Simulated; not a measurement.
**GaP: a line through a two-coordinate scan**

Aim: follow the energy of GaP (F-43m, No. 216; 2 atoms in the cell) along one coordinate, amplitude of mode 4 (345 cm⁻¹), with the other held at amplitude of mode 5 (345 cm⁻¹) = 0.000 Å.

Computed with an electronic-structure code (DFT PBE, scalar-relativistic, plane waves, PAW, unless a step's input says otherwise).

2 further runs of the same task are left out: 2 set aside as unsound or not needed.

## (1) The starting structure

Symmetry: F-43m, No. 216, cubic system. Conventional cell: a = 5.506 Å, b = 5.506 Å, c = 5.506 Å, α = 90.00°, β = 90.00°, γ = 90.00°. Ga (site symmetry -43m) is surrounded by 4 P at 2.38 Å. Around P (site symmetry -43m) lie 4 Ga at 2.38 Å.

Structure file:

```cif
data_structure
_symmetry_space_group_name_H-M 'F-43m'
_symmetry_Int_Tables_number 216
_cell_length_a 5.5056
_cell_length_b 5.5056
_cell_length_c 5.5056
_cell_angle_alpha 90.000
_cell_angle_beta 90.000
_cell_angle_gamma 90.000
_cell_volume 166.88
loop_
_atom_site_label
_atom_site_type_symbol
_atom_site_symmetry_multiplicity
_atom_site_Wyckoff_symbol
_atom_site_fract_x
_atom_site_fract_y
_atom_site_fract_z
_atom_site_occupancy
Ga1 Ga 4 a 0.00000 0.00000 0.00000 1
P1 P 4 c 0.25000 0.25000 0.25000 1
```

This cell was relaxed beforehand with the same method: volume 20.86 Å³/atom, gap on the mesh 1.58 eV.

## (2) Plan of the line

The energy is mapped over two normal modes frozen in (zone-centre modes of the cell shown).

The axes are (1) amplitude of mode 4 (345 cm⁻¹), largest displacement: 11 values from −0.175 Å; (2) amplitude of mode 5 (345 cm⁻¹), largest displacement: 11 values from −0.175 Å.

Nothing else is relaxed (the cell and all other modes fixed). Energies count from the relaxed high-symmetry cell. Points are written as (first, second).

The modes come from a phonon run on the reference cell, made beforehand.

The patterns, per unit of each coordinate (Å):

```
atom      x1     y1     z1     x2     y2      z2
 Ga1  -0.444  0.000  0.000  0.000  0.000  -0.444
  P2   1.000  0.000  0.000  0.000  0.000   1.000
```

## (3) Point (−0.175 Å, 0.000 Å)

Input file input.yaml:

```yaml
crystal:
  lattice:
    - [0.0, 2.752791938, 2.752791938]
    - [2.752791938, 0.0, 2.752791938]
    - [2.752791938, 2.752791938, 0.0]
  atoms:
    - { symbol: Ga, position: [-0.0141205807, 0.0141205807, 0.0141205807] }
    - { symbol: P, position: [0.7817859112, 0.7182140888, 0.7182140888] }
basis:
  ecutwfc: 420
kpoints:
  mp_grid: { grid: [8, 8, 8] }
hamiltonian:
  xc: pbe
  pseudopotentials: { kind: paw, paw: { folder: soft_1 } }
scf:
  occupations: { method: gaussian, width: 0.05 }
output:
  forces: true
  stress: true
  eigenvalues: true
  write_density: true
  write_potential: true
  elf: true
  volumetric_format: npy
```

Command:

```
> dft run input.yaml --threads 1 --pin off --max-ram 2048MiB --backend cpu --events-out ev --progress --plain --runs-dir out
```

Output, shortened:

```text
Warning: RAYON_NUM_THREADS=1 ignored (pool sized by the plan → 1); use --threads N
[...]
Pseudopotentials: kind: paw
Pseudopotential: Ga, paw, valence charge 13, recommended cutoff 420 eV (normal), <dir>
Pseudopotential: P, paw, valence charge 5, recommended cutoff 420 eV (normal), <dir>
Functional definition: PBE
[...]
Crystal: 2 atoms, lattice volume = 41.721 Å³
Basis set: ecut = 420 eV, 869 PW (Γ), exchange–correlation on 54×54×54 points (8 copies of the dense FFT grid, shifted against one another)
Bands: 13, of which v1, the nominal top of the filled ones, is band 9 counted from 1 (8 counted from 0)
Symmetry: 4 space group operations
Space group: Imm2 (ITA 44), of the structure as read, at distance tolerance 3.5e-5 Å
k-points: 95 of 512 (time reversal used)
[...]
SCF iter   1: F=—  HF=-4539.432505 eV  |F-HF|=—  |Δ(HF+E_count)|=         —  Δρ=4.55e-2  dr2=7.33e-1  ethr=3.10e-3  ⟨swp⟩=6.3  Hψ=8576  notcnv=0
[...]
SCF iter   7: F=-4539.270906 eV  HF=-4539.270906 eV  |F-HF|=1.81e-8  |Δ(HF+E_count)|=   7.20e-8  Δρ=6.51e-6  dr2=1.47e-8  ethr=5.56e-10  ⟨swp⟩=12.0  Hψ=10961  notcnv=0
[...]
SCF converged after 7 iterations
Free energy (F): -4539.270906 eV
[...]
E sigma→0 (E₀):  -4539.270906 eV
Fermi energy:    7.516280 eV
[...]
--- Forces (eV/Å), atoms counted from 1 ---
  atom   1  Ga    -2.24512223    -0.00000000     0.00000000
  atom   2  P      2.24509796    -0.00000000     0.00000000
[...]
--- Stress (GPa, compression-positive) ---
        0.459071      -0.000000      -0.000000
        0.000000       2.843714      -6.637632
       -0.000000      -6.637632       2.843714
  P = ⅓ Tr σ = 2.0488 GPa (20.488 kbar)
--- Band table (eV; the first three rows and the last of 95) ---
  k-point 0: bands = ["-7.9699", "-7.9436", "-7.8842", "-7.8251", "-7.8194", "-5.5724", "5.8378", "6.8232", "7.2365", "8.2717", "10.4060", "10.4579", "11.1564"]
[...]
```

Wall time 8.6 s (1 thread of Intel Xeon Platinum 8259CL at 2.50GHz (Skylake/Cascade Lake), shared host); peak memory 0.4 GiB.

Axes a, b and c in the maps are those of this run's conventional cell (a, b, c = 3.893, 3.893, 5.506 Å).

Density in a lattice plane of the grid's cell (edges 3.89 and 5.51 Å, at 0.000 of the third edge), which holds Ga and P.

Values in e/Å³, 12 rows by 8 columns:
```
 4.17  1.06  0.37  0.35  0.37  0.35  0.37  1.09
 0.33  0.32  0.46  0.69  0.66  0.69  0.46  0.32
 0.12  0.19  0.50  0.62  0.13  0.62  0.50  0.19
 0.06  0.12  0.38  0.57  0.26  0.57  0.38  0.12
 0.03  0.06  0.20  0.49  0.62  0.49  0.20  0.06
 0.02  0.03  0.08  0.19  0.26  0.19  0.08  0.03
 0.02  0.03  0.04  0.06  0.08  0.06  0.04  0.03
 0.05  0.04  0.03  0.03  0.03  0.03  0.03  0.04
 0.14  0.11  0.05  0.02  0.02  0.02  0.05  0.10
 0.62  0.35  0.11  0.04  0.02  0.04  0.11  0.35
13.30  2.23  0.24  0.07  0.04  0.07  0.23  2.25
47.69  6.08  0.36  0.15  0.11  0.15  0.36  6.08
```
Columns run along the first of these edges and rows up along the second, over one cell in 8 and 12 even steps from the bottom left corner. Atoms in the plane (fractional): Ga at (0.00, 0.01), P at (0.50, 0.72).

ELF in the same plane.

Values, 12 rows by 8 columns:
```
0.09 0.20 0.46 0.79 0.78 0.79 0.46 0.20
0.23 0.38 0.85 0.88 0.65 0.88 0.85 0.38
0.23 0.55 0.87 0.51 0.00 0.51 0.87 0.55
0.09 0.40 0.75 0.42 0.04 0.42 0.75 0.40
0.03 0.19 0.59 0.71 0.68 0.71 0.59 0.19
0.01 0.05 0.26 0.55 0.65 0.55 0.26 0.05
0.02 0.02 0.05 0.15 0.23 0.15 0.05 0.02
0.07 0.05 0.03 0.02 0.03 0.02 0.03 0.05
0.24 0.20 0.09 0.02 0.01 0.02 0.09 0.20
0.25 0.25 0.20 0.07 0.02 0.07 0.20 0.25
0.04 0.16 0.22 0.16 0.09 0.16 0.22 0.16
0.13 0.08 0.24 0.40 0.42 0.40 0.24 0.08
```
Columns run along the first of these edges and rows up along the second, over one cell in 8 and 12 even steps from the bottom left corner. Atoms in the plane (fractional): Ga at (0.00, 0.01), P at (0.50, 0.72).

Both are smooth fields of the valence electrons: close to the nuclei they are not physical.

Maxima of ELF outside the ion cores: 0.92 on the P–Ga line, 0.8 Å from P.

On the map this point reads 0.292 eV.

## (4) Grid point (−0.140 Å, 0.000 Å)

Input file input.yaml:

```yaml
crystal:
  lattice:
    - [0.0, 2.752791938, 2.752791938]
    - [2.752791938, 0.0, 2.752791938]
    - [2.752791938, 2.752791938, 0.0]
  atoms:
    - { symbol: Ga, position: [-0.0112964646, 0.0112964646, 0.0112964646] }
    - { symbol: P, position: [0.7754287289, 0.7245712711, 0.7245712711] }
basis:
  ecutwfc: 420
kpoints:
  mp_grid: { grid: [8, 8, 8] }
hamiltonian:
  xc: pbe
  pseudopotentials: { kind: paw, paw: { folder: soft_1 } }
scf:
  occupations: { method: gaussian, width: 0.05 }
output:
  forces: true
  stress: true
  eigenvalues: true
```

Command:

```
> dft run input.yaml --threads 1 --pin off --max-ram 2048MiB --backend cpu --events-out ev --progress --plain --runs-dir out
```

Output, shortened:

```text
Warning: RAYON_NUM_THREADS=1 ignored (pool sized by the plan → 1); use --threads N
[...]
[... 4 set-up lines as earlier in the session ...]
[...]
Crystal: 2 atoms, lattice volume = 41.721 Å³
Basis set: ecut = 420 eV, 869 PW (Γ), exchange–correlation on 54×54×54 points (8 copies of the dense FFT grid, shifted against one another)
Bands: 13, of which v1, the nominal top of the filled ones, is band 9 counted from 1 (8 counted from 0)
[... 2 set-up lines as earlier in the session ...]
k-points: 95 of 512 (time reversal used)
[...]
SCF iter   1: F=—  HF=-4539.527757 eV  |F-HF|=—  |Δ(HF+E_count)|=         —  Δρ=4.54e-2  dr2=7.14e-1  ethr=3.10e-3  ⟨swp⟩=6.3  Hψ=8573  notcnv=0
[...]
SCF iter   7: F=-4539.374063 eV  HF=-4539.374063 eV  |F-HF|=1.74e-8  |Δ(HF+E_count)|=   1.63e-8  Δρ=6.22e-6  dr2=1.37e-8  ethr=5.56e-10  ⟨swp⟩=7.3  Hψ=7130  notcnv=0
[...]
SCF converged after 7 iterations
Free energy (F): -4539.374063 eV
[...]
E sigma→0 (E₀):  -4539.374063 eV
Fermi energy:    7.551368 eV
[...]
--- Forces (eV/Å), atoms counted from 1 ---
  atom   1  Ga    -1.83207473    -0.00000000     0.00000000
  atom   2  P      1.83205090    -0.00000000    -0.00000000
[...]
--- Stress (GPa, compression-positive) ---
        0.309169       0.000000      -0.000000
        0.000000       1.848475      -5.278344
       -0.000000      -5.278344       1.848475
  P = ⅓ Tr σ = 1.3354 GPa (13.354 kbar)
--- Band table (eV; the first three rows and the last of 95) ---
  k-point 0: bands = ["-7.9050", "-7.8929", "-7.8452", "-7.7798", "-7.7758", "-5.5718", "6.0223", "6.7800", "7.1684", "8.2741", "10.3975", "10.5028", "11.0267"]
[...]
```

Run time: 5.6 s. Hardware: 1 thread of Intel Xeon Platinum 8259CL at 2.50GHz (Skylake/Cascade Lake), shared host; peak memory 0.41 GiB.

That is 0.188 eV from the zero.

## (5) Point (−0.105 Å, 0.000 Å)

input.yaml, as its differences from that of step 4:

```diff
@@ -6,4 +6,4 @@
   atoms:
-    - { symbol: Ga, position: [-0.0112964646, 0.0112964646, 0.0112964646] }
-    - { symbol: P, position: [0.7754287289, 0.7245712711, 0.7245712711] }
+    - { symbol: Ga, position: [-0.0084723484, 0.0084723484, 0.0084723484] }
+    - { symbol: P, position: [0.7690715467, 0.7309284533, 0.7309284533] }
 basis:
```

Command:

```
> dft run input.yaml --threads 1 --pin off --max-ram 2048MiB --backend cpu --events-out ev --progress --plain --runs-dir out
```

Output, shortened:

```text
Warning: RAYON_NUM_THREADS=1 ignored (pool sized by the plan → 1); use --threads N
[...]
[... 4 set-up lines as earlier in the session ...]
[...]
Crystal: 2 atoms, lattice volume = 41.721 Å³
Basis set: ecut = 420 eV, 869 PW (Γ), exchange–correlation on 54×54×54 points (8 copies of the dense FFT grid, shifted against one another)
Bands: 13, of which v1, the nominal top of the filled ones, is band 9 counted from 1 (8 counted from 0)
[... 2 set-up lines as earlier in the session ...]
k-points: 95 of 512 (time reversal used)
[...]
SCF iter   1: F=—  HF=-4539.603314 eV  |F-HF|=—  |Δ(HF+E_count)|=         —  Δρ=4.54e-2  dr2=7.00e-1  ethr=3.10e-3  ⟨swp⟩=6.2  Hψ=8538  notcnv=0
[...]
SCF iter   7: F=-4539.455718 eV  HF=-4539.455718 eV  |F-HF|=1.77e-8  |Δ(HF+E_count)|=   2.94e-8  Δρ=5.92e-6  dr2=1.22e-8  ethr=5.56e-10  ⟨swp⟩=7.1  Hψ=7102  notcnv=0
[...]
SCF converged after 7 iterations
Free energy (F): -4539.455718 eV
[...]
E sigma→0 (E₀):  -4539.455718 eV
Fermi energy:    7.574859 eV
[...]
--- Forces (eV/Å), atoms counted from 1 ---
  atom   1  Ga    -1.39528549    -0.00000000     0.00000000
  atom   2  P      1.39526458    -0.00000000    -0.00000000
[...]
--- Stress (GPa, compression-positive) ---
        0.191637      -0.000000      -0.000000
        0.000000       1.063321      -3.938990
       -0.000000      -3.938990       1.063321
  P = ⅓ Tr σ = 0.7728 GPa (7.728 kbar)
--- Band table (eV; the first three rows and the last of 95) ---
  k-point 0: bands = ["-7.8534", "-7.8510", "-7.8152", "-7.7434", "-7.7410", "-5.5713", "6.2024", "6.7449", "7.0786", "8.2764", "10.4139", "10.5399", "10.9034"]
[...]
```

Wall time 5.5 s (1 thread of Intel Xeon Platinum 8259CL at 2.50GHz (Skylake/Cascade Lake), shared host); peak memory 0.41 GiB.

Energy on the map's scale: 0.107 eV.

(Continued in part 2 of 2.)
